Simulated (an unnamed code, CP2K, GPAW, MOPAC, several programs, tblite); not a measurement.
# AuBr from cheap methods to r2SCAN, part 3 of 3

Aim: run AuBr through methods of unlike cost and see what each gets.

Several programs; a static lattice, no spin polarisation. Earlier steps stand in the parts before.

## Step 6: GLLB-SC (model potential, GPAW 26.7.0)

GLLB-SC adds a derivative discontinuity to the Kohn-Sham gap; it has no energy to relax with.

File run.py:

```python
import json
from ase import Atoms
from gpaw import GPAW, PW, FermiDirac

atoms = Atoms(['Au', 'Au', 'Au', 'Au', 'Br', 'Br', 'Br', 'Br'],
              cell=[[-3.47296188, 3.47296188, 4.57362442], [3.47296188, -3.47296188, 4.57362442], [3.47296188, 3.47296188, -4.57362442]],
              scaled_positions=[[0.875, 0.125, 0.75], [0.875, 0.625, 0.75], [0.375, 0.125, 0.25], [0.875, 0.125, 0.25], [0.309739319, 0.309739319, 0.0], [0.059739319, 0.559739319, 0.5], [0.440260681, 0.940260681, 0.5], [0.690260681, 0.690260681, 0.0]],
              pbc=True)
calc = GPAW(mode=PW(400), xc='GLLBSC', kpts={'size': (4, 4, 4), 'gamma': True},
            occupations=FermiDirac(0.02), maxiter=100, legacy_gpaw=True, txt='gpaw.txt')
atoms.calc = calc
res = {'energy': atoms.get_potential_energy(force_consistent=True)}
res['electrons'] = calc.get_number_of_electrons()
res['k'] = calc.get_ibz_k_points().tolist()
res['levels'] = [calc.get_eigenvalues(kpt=i).tolist() for i in range(len(res['k']))]
points = [[0.0, 0.0, 0.0], [0.0, 0.0, 0.5], [0.25, 0.25, 0.25], [0.0, 0.5, 0.0], [0.5, 0.5, -0.5], [0.394151, 0.605849, -0.394151], [-0.394151, 0.394151, 0.394151], [-0.288303, 0.288303, 0.5], [0.5, 0.5, -0.288303]]
bands = calc.fixed_density(kpts=points, symmetry='off', nbands=round(res['electrons']) // 2 + 6, convergence={'bands': -2}, txt='bands.txt')
res['points'] = [bands.get_eigenvalues(kpt=i).tolist() for i in range(len(points))]
homo, lumo = bands.get_homo_lumo()
potential = calc.hamiltonian.xc.response.calculate_discontinuity_potential(homo, lumo)
res['discontinuity'] = bands.hamiltonian.xc.response.calculate_discontinuity(potential)
json.dump(res, open('results.json', 'w'))
print('free energy (eV):', round(res['energy'], 5))
```

Command:

```sh
$ python run.py
```

Output:

```text
___ ___ ___ _ _ _
 |   |   |_  | | | |
 | | | | | . | | | |
 |__ |  _|___|_____|  26.7.0
 |___|_|

OpenMP: False

Versions:

Paths:

Git-hashes:

OMP_NUM_THREADS: 1

Input parameters:
  kpts: {gamma: True,
         size: (4, 4, 4)}
  maxiter: 100
  mode: {ecut: 400.0,
         name: pw}
  occupations: {fixmagmom: False,
                name: fermi-dirac,
                width: 0.02}
  xc: GLLBSC

System changes: positions, numbers, cell, pbc, initial_charges, initial_magmoms

Initialize ...

species:
  Au:
    name:    Gold
    id:
    Z:       79.0
    valence: 11
    core:    68
    charge:  0.0  # [|e|]
    compensation charges:
      type: gauss
      rc: 0.42  # [Å]
      lmax: 2
    cutoffs:
      filter: 2.33  # [Å]
      core: 2.81  # [Å]
    projectors
    | kind |    occ | energy [eV] | rcut [Å] |
    |------|--------|-------------|----------|
    |   6s |  1.000 |      -8.451 |    1.323 |
    |   6p |  0.000 |      -2.319 |    1.323 |
    |   5d | 10.000 |      -9.981 |    1.323 |
    |    s |        |      18.761 |    1.323 |
    |    p |        |      24.893 |    1.323 |
    |    d |        |      17.230 |    1.323 |

    Using partial waves for Au as LCAO basis

  Br:
    name:    Bromine
    id:
    Z:       35.0
    valence: 7
    core:    28
    charge:  0.0  # [|e|]
    compensation charges:
      type: gauss
      rc: 0.35  # [Å]
      lmax: 2
    cutoffs:
      filter: 1.98  # [Å]
      core: 2.38  # [Å]
    projectors
    | kind |    occ | energy [eV] | rcut [Å] |
    |------|--------|-------------|----------|
    |   4s |  2.000 |     -23.401 |    1.111 |
    |   4p |  5.000 |     -11.410 |    1.111 |
    |    s |        |       3.810 |    1.111 |
    |    p |        |      15.801 |    1.111 |
    |    d |        |       0.000 |    1.111 |

    Using partial waves for Br as LCAO basis

Reference energy: -2349254.376671  # eV

Spin-paired calculation

Convergence criteria:
 Maximum [total energy] change in last 3 cyles: 0.0005 eV / valence electron
 Maximum integral of absolute [dens]ity change: 0.0001 electrons / valence electron
 Maximum integral of absolute [eigenst]ate change: 4e-08 eV^2 / valence electron
 Maximum number of scf [iter]ations: 100
 (Square brackets indicate name in SCF output, whereas a 'c' in
 the SCF output indicates the quantity has converged.)

Symmetries present (total): 8

  ( 1  1  1)  ( 1  0  0)  ( 0  1  0)  ( 0  0  1)  ( 0  0 -1)  ( 0 -1  0)
  ( 0  0 -1)  ( 0  1  0)  ( 1  0  0)  (-1 -1 -1)  ( 1  1  1)  (-1  0  0)
  ( 0 -1  0)  ( 0  0  1)  (-1 -1 -1)  ( 0  1  0)  (-1  0  0)  ( 0  0 -1)

  (-1  0  0)  (-1 -1 -1)
  ( 0 -1  0)  ( 0  0  1)
  ( 1  1  1)  ( 1  0  0)

64 k-points: 4 x 4 x 4 Monkhorst-Pack grid + [1/8,1/8,1/8]
13 k-points in the irreducible part of the Brillouin zone
       k-points in crystal coordinates                weights
   0:     0.00000000    0.00000000    0.00000000          1/64
   1:     0.25000000   -0.25000000    0.00000000          4/64
   2:     0.25000000   -0.25000000    0.25000000          4/64
   3:     0.25000000    0.00000000    0.00000000          8/64
   4:     0.25000000    0.25000000   -0.25000000          2/64
   5:     0.25000000    0.25000000    0.25000000          2/64
   6:     0.50000000    0.00000000    0.25000000          8/64
   7:     0.50000000    0.00000000    0.50000000          4/64
   8:     0.50000000    0.25000000    0.25000000         16/64
   9:     0.50000000    0.25000000    0.50000000          8/64
          ...
  12:     0.50000000    0.50000000    0.50000000          1/64

Wave functions: Plane wave expansion
  Cutoff energy: 400.000 eV
  Number of coefficients (min, max): 3988, 4038
  Pulay-stress correction: 0.000000 eV/Ang^3 (de/decut=0.000000)
  Using FFTW library
  ScaLapack parameters: grid=1x1, blocksize=None
  Wavefunction extrapolation:
    Improved wavefunction reuse through dual PAW basis

Occupation numbers: Fermi-Dirac:
  width: 0.0200  # eV

Eigensolver
   Davidson(niter=2)

Densities:
  Coarse grid: 32*32*32 grid
  Fine grid: 64*64*64 grid
  Total Charge: 0.000000

Density mixing:
  Method: separate
  Backend: msr1
  Linear mixing parameter: 0.05
  old densities: 10
  Width of damping distribution: 1.1
  Damping of long wavelength oscillations: 20

Hamiltonian:
  XC and Coulomb potentials evaluated on a 64*64*64 grid
  Using the GLLBSC Exchange-Correlation functional
  External potential:
    NoExternalPotential

XC parameters: GLLBSC functional being used consists of
  -----------------------------------------------------------------------
  | Weight | Module     | Description                                   |
  -----------------------------------------------------------------------
  |  1.000 | SCREENING  | GGA_X_PBE_SOL with 2 nearest neighbor stencil |
  |  1.000 | RESPONSE   | eps=0.0500 eV                                 |
  |  1.000 | XC         | GGA_C_PBE_SOL with 2 nearest neighbor stencil |
  -----------------------------------------------------------------------

Total number of cores used: 1

Number of atoms: 8
Number of atomic orbitals: 52
Number of bands in calculation: 48
Number of valence electrons: 72
Bands to converge: occupied

... initialized

Initializing position-dependent things.

Density initialized from atomic densities
Creating initial wave functions:
  48 bands from LCAO basis set

            Br
          Au      Au

               Au   Br
            Br
             Au

                    Br

Atomic positions and initial magnetic moments

Positions:
   0 Au    -0.000000    5.209443    1.143406    ( 0.0000,  0.0000,  0.0000)
   1 Au     1.736481    3.472962    3.430218    ( 0.0000,  0.0000,  0.0000)
   2 Au    -0.000000    1.736481    1.143406    ( 0.0000,  0.0000,  0.0000)
   3 Au    -1.736481    3.472962    3.430218    ( 0.0000,  0.0000,  0.0000)
   4 Br     0.000000   -0.000000    2.833263    ( 0.0000,  0.0000,  0.0000)
   5 Br     3.472962    0.000000    0.546450    ( 0.0000,  0.0000,  0.0000)
   6 Br     3.472962   -0.000000    4.027174    ( 0.0000,  0.0000,  0.0000)
   7 Br    -0.000000    0.000000    6.313986    ( 0.0000,  0.0000,  0.0000)

Unit cell:
           periodic     x           y           z      points  spacing
  1. axis:    yes   -3.472962    3.472962    4.573624    32     0.1729
  2. axis:    yes    3.472962   -3.472962    4.573624    32     0.1729
  3. axis:    yes    3.472962    3.472962   -4.573624    32     0.1535

  Lengths:   6.711257   6.711257   6.711257
  Angles:  117.672855 117.672855  94.080327

Effective grid spacing dv^(1/3) = 0.1888

iter:   1   -23.586349
iter:   2   -22.944630   -0.79  -1.34
iter:   3   -22.295437   -2.21  -1.37
iter:   4   -21.377142   -2.14  -1.59
iter:   5   -21.552863   -3.34  -1.66
iter:   6   -21.843535   -2.48  -1.68
iter:   7   -22.095165   -3.22  -2.07
iter:   8   -22.650368   -2.45  -2.24
iter:   9   -22.414813   -3.14  -2.07
iter:  10   -22.431827   -4.00  -2.40
iter:  11   -22.267793   -3.35  -2.29
iter:  12   -22.208583   -4.46  -2.94
iter:  13   -22.207064   -5.53  -3.62
iter:  14   -22.204334c  -6.61  -3.83
iter:  15   -22.205181c  -7.04  -4.09c
iter:  16   -22.204692c  -8.28c -4.41c

Converged after 16 iterations.

Dipole moment: (-9.363589, 9.363589, 0.000000) |e|*Ang

Energy contributions relative to reference atoms: (reference = -2349254.376671)

Kinetic:       +167.944790
Potential:     -164.353891
External:        +0.000000
XC:             -27.147723
Entropy (-ST):   -0.000000
Local:           +1.352133
SIC:             +0.000000
--------------------------
Free energy:    -22.204692
Extrapolated:   -22.204692

GLLBSC response reference energy: 1.04704 eV (from HOMO)

Showing only first 2 kpts
 Kpt  Band  Eigenvalues  Occupancy
  0    34      0.48769    2.00000
  0    35      1.04735    2.00000
  0    36      3.39717    0.00000
  0    37      3.47622    0.00000

  1    34      0.48768    2.00000
  1    35      0.92419    2.00000
  1    36      3.63933    0.00000
  1    37      4.35697    0.00000

Fermi level: 1.95102

Gap: 2.350 eV
Transition (v -> c):
  (s=0, k=0, n=35, [0.00, 0.00, 0.00]) -> (s=0, k=0, n=36, [0.00, 0.00, 0.00])
No difference between direct/indirect transitions

free energy (eV): -22.20469
```

Kohn-Sham gap 2.35 eV; with the derivative discontinuity of 1.12 eV the gap is 3.47 eV.

## Step 7: PBE (plane waves, the unnamed code)

File input.yaml:

```yaml
crystal:
  lattice:
    - [-3.4729618764, 3.4729618764, 4.5736244169]
    - [3.4729618764, -3.4729618764, 4.5736244169]
    - [3.4729618764, 3.4729618764, -4.5736244169]
  atoms:
    - { symbol: Au, position: [0.875, 0.125, 0.75] }
    - { symbol: Au, position: [0.875, 0.625, 0.75] }
    - { symbol: Au, position: [0.375, 0.125, 0.25] }
    - { symbol: Au, position: [0.875, 0.125, 0.25] }
    - { symbol: Br, position: [0.3097393186, 0.3097393186, 0.0] }
    - { symbol: Br, position: [0.0597393186, 0.5597393186, 0.5] }
    - { symbol: Br, position: [0.4402606814, 0.9402606814, 0.5] }
    - { symbol: Br, position: [0.6902606814, 0.6902606814, 0.0] }
kpoints:
  mp_grid: { grid: [6, 6, 6] }
  band_path:
    path:
      - [0.0, 0.0, 0.0]
      - [0.0, 0.0, 0.5]
      - [0.25, 0.25, 0.25]
      - [0.0, 0.5, 0.0]
      - [0.5, 0.5, -0.5]
      - [0.3941514599, 0.6058485401, -0.3941514599]
      - [-0.3941514599, 0.3941514599, 0.3941514599]
      - [-0.2883029198, 0.2883029198, 0.5]
      - [0.5, 0.5, -0.2883029198]
    npoints: 1
hamiltonian:
  xc: pbe
scf:
  occupations: { method: fixed }
  n_extra_bands: 6
output:
  forces: true
  stress: true
  eigenvalues: true
```

Command:

```sh
$ dft run input.yaml --threads 2 --pin off --max-ram 3686MiB --backend cpu --events-out ev --progress --plain --runs-dir out
```

Output, cut to the lines that bear on the results:

```text
Warning: RAYON_NUM_THREADS=2 ignored (pool sized by the plan → 2); use --threads N
scf.n_extra_bands = 6 over 52 filled bands (N_el = 104.0): the run solves 58 bands
[...]
[... 2 set-up lines as earlier in the session ...]
Pseudopotential: Br, paw, valence charge 7, recommended cutoff 420 eV (normal), Br.paw
Functional definition: PBE
[...]
Crystal: 8 atoms, lattice volume = 220.658 Å³
[...]
  atom   5  Br    -0.00000000    -0.00000000     0.15292720
  atom   6  Br     0.00000000     0.00000000     0.15292720
  atom   7  Br     0.00000000     0.00000000    -0.15292720
  atom   8  Br    -0.00000000    -0.00000000    -0.15292720
[...]
--- Stress (GPa, compression-positive) ---
        2.753448      -0.000000      -0.000000
       -0.000000       2.753448      -0.000000
        0.000000       0.000000       2.798365
  P = ⅓ Tr σ = 2.7684 GPa (27.684 kbar)
--- Band table (eV; the first three rows and the last of 30) ---
[...]
```

Wall time 14 s (2 threads of Arm Neoverse V2, shared host); peak memory 0.63 GiB.

Gap 1.67 eV; pressure 2.8 GPa.

## Step 8: r2SCAN (plane waves, the unnamed code)

Edit input.yaml of step 7 so:

```diff
@@ -29,3 +29,3 @@
 hamiltonian:
-  xc: pbe
+  xc: r2scan
 scf:
```

Command:

```sh
$ dft run input.yaml --threads 2 --pin off --max-ram 3686MiB --backend cpu --events-out ev --progress --plain --runs-dir out
```

Output, cut to the lines that bear on the results:

```text
Warning: RAYON_NUM_THREADS=2 ignored (pool sized by the plan → 2); use --threads N
scf.n_extra_bands = 6 over 52 filled bands (N_el = 104.0): the run solves 58 bands
[...]
[... 1 set-up line as earlier in the session ...]
Pseudopotential: Au, paw, valence charge 19, recommended cutoff 500 eV (meta_gga), Au.paw
Pseudopotential: Br, paw, valence charge 7, recommended cutoff 500 eV (meta_gga), Br.paw
Functional definition: r2SCAN
[...]
Crystal: 8 atoms, lattice volume = 220.658 Å³
[...]
  atom   5  Br     0.00000000     0.00000000    -0.01488597
  atom   6  Br    -0.00000000    -0.00000000    -0.01488597
  atom   7  Br     0.00000000     0.00000000     0.01488597
  atom   8  Br     0.00000000     0.00000000     0.01488597
[...]
--- Stress (GPa, compression-positive) ---
        1.176583       0.000000       0.000000
        0.000000       1.176583       0.000000
        0.000000      -0.000000       1.106459
  P = ⅓ Tr σ = 1.1532 GPa (11.532 kbar)
--- Band table (eV; the first three rows and the last of 30) ---
[...]
```

Wall time 32 s (2 threads of Arm Neoverse V2, shared host); peak memory 1.1 GiB.

Gap 2.07 eV; pressure 1.2 GPa.

## Step 9: The ladder

Run the same way but not shown above: PM6, GFN1-xTB (tblite), GFN2-xTB (tblite).

Gap and time are those of the single point on the reference cell; the volume comes from each method's relaxation, or else from its energy curve; the modulus is at fixed shape. Times are rough (shared host). GLLB-SC's gap includes its derivative discontinuity.

```csv
method,kind,gap (eV),volume (Å³/atom),B₀ (GPa),atoms computed,CPU time
PM6,semi-empirical,3.97,–,–,64,–
PM7,semi-empirical,5.28,–,–,64,–
GFN1-xTB (tblite),tight binding,1.16,28.84,48,64,–
GFN2-xTB (tblite),tight binding,5.68,28.57,34,64,–
PBE/DZVP,small basis,1.77,30.50,41,8,–
PBE/SZV,small basis,1.82,–,–,8,–
coarse PBE,low cutoff and mesh,1.71,–,–,8,3.8 s
GLLB-SC,model potential,3.47,–,–,8,–
PBE,plane waves,1.67,–,–,8,28 s
r2SCAN,plane waves,2.07,–,–,8,63 s
```

## Step 10: Outcome

What follows sums up all 3 parts.

| quantity | value |
| --- | --- |
| r2SCAN | gap 2.07 eV |
| gap: nearest and farthest of the other methods | PBE/SZV (-0.25 eV), GFN2-xTB (tblite) (+3.61 eV) |

What this shows: For the gap, of the 8 methods compared (full PBE left aside), PBE/SZV comes nearest to r2SCAN and GFN2-xTB (tblite) is farthest. A minimal basis or a coarse cutoff and mesh shifts results by its own error, so closeness to r2SCAN can be chance. Cluster runs see only the k-points that fold onto the zone centre, so their gaps can miss the band edges. GLLB-SC is compared with its derivative discontinuity added. No r2SCAN modulus is at hand, so moduli aren't ranked. r2SCAN is a yardstick, not the truth: it usually gives gaps below the measured ones. Spin-orbit coupling is left out throughout.
